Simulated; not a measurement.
# BP2: a trial structure relaxed, part 4 of 4

The task: take a trial cell of BP2 to zero force and stress.

DFT PBE, scalar-relativistic, plane waves, PAW.

## 5. Variant: preconditioner local_kerker, eigensolver.kind davidson

input.yaml reads:

```yaml
crystal:
  lattice:
    - [2.8477926048, -2.8e-09, 0.0]
    - [-1.4238963, 2.4662607419, 0.0]
    - [0.0, 0.0, 27.78633984]
  atoms:
    - { symbol: B, position: [0.0, 0.0, 0.2883015632] }
    - { symbol: P, position: [0.6666666667, 0.3333333333, 0.3355640676] }
    - { symbol: P, position: [0.3333333333, 0.6666666667, 0.2410296572] }
  periodic: [true, true, false]
basis:
  ecutwfc: 420
kpoints:
  mp_grid: { grid: [18, 18, 1] }
hamiltonian:
  xc: pbe
scf:
  occupations: { method: gaussian, width: 0.1 }
  mixing: { preconditioner: local_kerker }
  eigensolver: { kind: davidson }
output:
  forces: true
  eigenvalues: true
  stress: true
relax:
  adjacent_minimum: "off"
  f_tol: 0.01
  max_steps: 80
  cell: { stress_2d_tol: 0.02 }
```

Started as:

```console
dft run input.yaml --threads 1 --pin off --max-ram 2048MiB --backend cpu --events-out ev --progress --plain --runs-dir out
```

The program printed (excerpt; [...] marks lines left out):

```text
Warning: crystal.periodic: the lattice vector that does not repeat stood 0.000° off the slab's normal, 27.786 Å along it as the deck builds it. The run solves the slab on a vector along the normal, 29.054 Å long, with every atom where it was (on the deck's vector they left 25.16 Å outside [...]
Warning: the atoms were moved onto the symmetric positions of the space group found under crystal.symmetry.tolerance 1.0e-5 (fractional; no operation is sought that the atoms, as they stand in a round, miss by more than twice it, and no atom is moved by as much as it), and the run uses [...]
Warning: RAYON_NUM_THREADS=1 ignored (pool sized by the plan → 1); use --threads N
[...]
Pseudopotentials: kind: paw
[...]
  ° read free of the cell's end (the report's vacuum.weakly_bound_levels)
--- Relaxed structure (8 steps of the walk, 8 accepted, 2 SCFs on fresh bases) ---
  F+E_penalty+E_count = -1665.28673488 eV   max|allowed force component| = 7.470e-4 eV/Å   (the final SCF, on the basis selected at the relaxed cell)
  cell:  # Å, volume = 222.7878 Å³
    - [2.975643735927459, -2.9107012900168026e-9, 4.6291429386694985e-126]
    - [-1.487821865442988, 2.5769830693805633, -9.259386277232409e-126]
    - [4.7227085686836495e-125, -8.181267523536654e-125, 29.053530507896863]
  atoms:
    - { symbol: B, position: [2.109091334150333e-34, -1.8872013871170632e-34, 0.2757240856018125] }
    - { symbol: P, position: [0.6666666666666666, 0.3333333333333332, 0.3162847110516622] }
    - { symbol: P, position: [0.33333333333333337, 0.6666666666666666, 0.23516346015196285] }
```

Run time: 81 s. Hardware: 1 thread of Arm Neoverse V2, shared host; peak memory 0.42 GiB.

| run | ending | energy change | gap (eV) | force (eV/Å) | cycles | time |
| --- | --- | --- | --- | --- | --- | --- |
| step 4 | converged | 0 | 0.00 | 0.00 | - | 91 s |
| variant | converged | 0.0 meV/atom | 0.00 | 0.00 | - | 81 s |

With the changed mixing and solver the energy agrees within 0.5 meV/atom.

## 6. Relaxation repeated from the relaxed cell

input.yaml reads:

```yaml
crystal:
  lattice:
    - [2.9756425603, -2.9e-09, 0.0]
    - [-1.4878212776, 2.5769820512, 0.0]
    - [0.0, 0.0, 29.0535305079]
  atoms:
    - { symbol: B, position: [0.0, 0.0, 0.2757240856] }
    - { symbol: P, position: [0.6666666667, 0.3333333333, 0.3162847576] }
    - { symbol: P, position: [0.3333333333, 0.6666666667, 0.2351634136] }
  periodic: [true, true, false]
basis:
  ecutwfc: 420
kpoints:
  mp_grid: { grid: [18, 18, 1] }
hamiltonian:
  xc: pbe
scf:
  occupations: { method: gaussian, width: 0.1 }
output:
  forces: true
  stress: true
  eigenvalues: true
  write_density: true
  write_potential: true
  elf: true
  volumetric_format: npy
relax:
  adjacent_minimum: "off"
  f_tol: 0.01
  max_steps: 80
  cell: { stress_2d_tol: 0.02 }
```

Started as:

```console
dft run input.yaml --threads 1 --pin off --max-ram 2048MiB --backend cpu --events-out ev --progress --plain --runs-dir out
```

The program printed (excerpt; [...] marks lines left out):

```text
Warning: RAYON_NUM_THREADS=1 ignored (pool sized by the plan → 1); use --threads N
[...]
[... 4 set-up lines as earlier in the session ...]
[...]
Crystal: 3 atoms, lattice volume = 222.788 Å³
[...]
  F+E_penalty+E_count = -1665.28673489 eV   max|allowed force component| = 7.346e-4 eV/Å   (the final SCF, on the basis selected at the relaxed cell)
  cell:  # Å, volume = 222.7876 Å³
    - [2.975642560269996, -2.92224321686728e-9, 0.0]
    - [-1.4878212776042612, 2.5769820512371058, 0.0]
    - [0.0, 0.0, 29.0535305079]
  atoms:
    - { symbol: B, position: [0.0, 0.0, 0.2757240856] }
    - { symbol: P, position: [0.6666666666666665, 0.3333333333333333, 0.3162847576000001] }
    - { symbol: P, position: [0.3333333333333333, 0.6666666666666666, 0.2351634136] }
```

Wall time 18 s (1 thread of Arm Neoverse V2, shared host); peak memory 0.44 GiB.

The steps of the relaxation:

```
step  energy from step 1 (eV/cell)  largest force component (eV/Å)  area (Å²)
   1                        0.0000                          0.0007      7.668
   2                        0.0000                          0.0007      7.668
```

Step 1 is the start. The plane-wave basis is chosen anew at step 2, where the geometry repeats and the energy can jump.

```csv
,before,after
a (Å),2.976,2.976
b (Å),2.976,2.976
γ (°),120.0,120.0
area (Å²/atom),2.56,2.56
thickness between outermost nuclei (Å),2.36,2.36
shortest distance (Å),2.083,2.083
layer group,p-3m1 (No. 72),p-3m1 (No. 72)
```

Density in a lattice plane of the grid's cell (edges 2.98 and 29.05 Å, at 0.000 of the third edge), which holds B.

Values in e/Å³, 12 rows by 6 columns:
```
0.00 0.00 0.00 0.00 0.00 0.00
0.00 0.00 0.00 0.00 0.00 0.00
0.00 0.00 0.00 0.00 0.00 0.00
0.00 0.00 0.00 0.00 0.00 0.00
0.00 0.00 0.00 0.00 0.00 0.00
0.00 0.00 0.00 0.00 0.00 0.00
0.00 0.00 0.00 0.00 0.00 0.00
0.10 0.15 0.29 0.38 0.29 0.15
0.51 0.49 0.47 0.45 0.47 0.49
0.01 0.01 0.01 0.01 0.01 0.01
0.00 0.00 0.00 0.00 0.00 0.00
0.00 0.00 0.00 0.00 0.00 0.00
```
Columns run along the first of these edges and rows up along the second, over one cell in 6 and 12 even steps from the bottom left corner. Atoms in the plane (fractional): B at (0.00, 0.28).

ELF in the same plane.

Ten even steps from ' ' (0.00) to '@' (0.76):
```
            
            
            
            
            
            
            
            
            
            
            
            
  ..##@@##..
**%%%%##%%%%
**%%%%##%%%%
  ..##@@##..
            
            
            
            
```
Columns run along the first of these edges and rows up along the second, over one cell in 6 and 20 even steps from the bottom left corner. Atoms in the plane (fractional): B at (0.00, 0.28).

Both are smooth fields of the valence electrons: close to the nuclei they are not physical.

Outside the cores ELF peaks at 0.96 beside P, off the lines to its neighbours, 1.1 Å from P; 0.87 on the P–B line, 0.8 Å from P.

## 7. Outcome

The summary covers parts 1 to 4. Changes of volume or cell count from the first structure of part 1.

| quantity | value |
| --- | --- |
| symmetry at the end (tolerance 0.05 Å) | layer group p-3m1 (No. 72) |
| relaxed cell | a = 2.976 Å, b = 2.976 Å, γ = 120.0° |
| area | 2.56 Å²/atom |
| thickness between outermost nuclei | 2.36 Å |
| energy over the elements, black P | +0.66 eV/atom |
| gap on the mesh | none (metal) |

In words: The symmetry goes from layer group p3m1 (No. 69) to layer group p-3m1 (No. 72), and the area per atom grows by 2.5 % from the first guess. The formation energy is positive, so the separate elements lie lower. No finished test with a distortion of lower symmetry is shown, so the end may be a saddle point. 
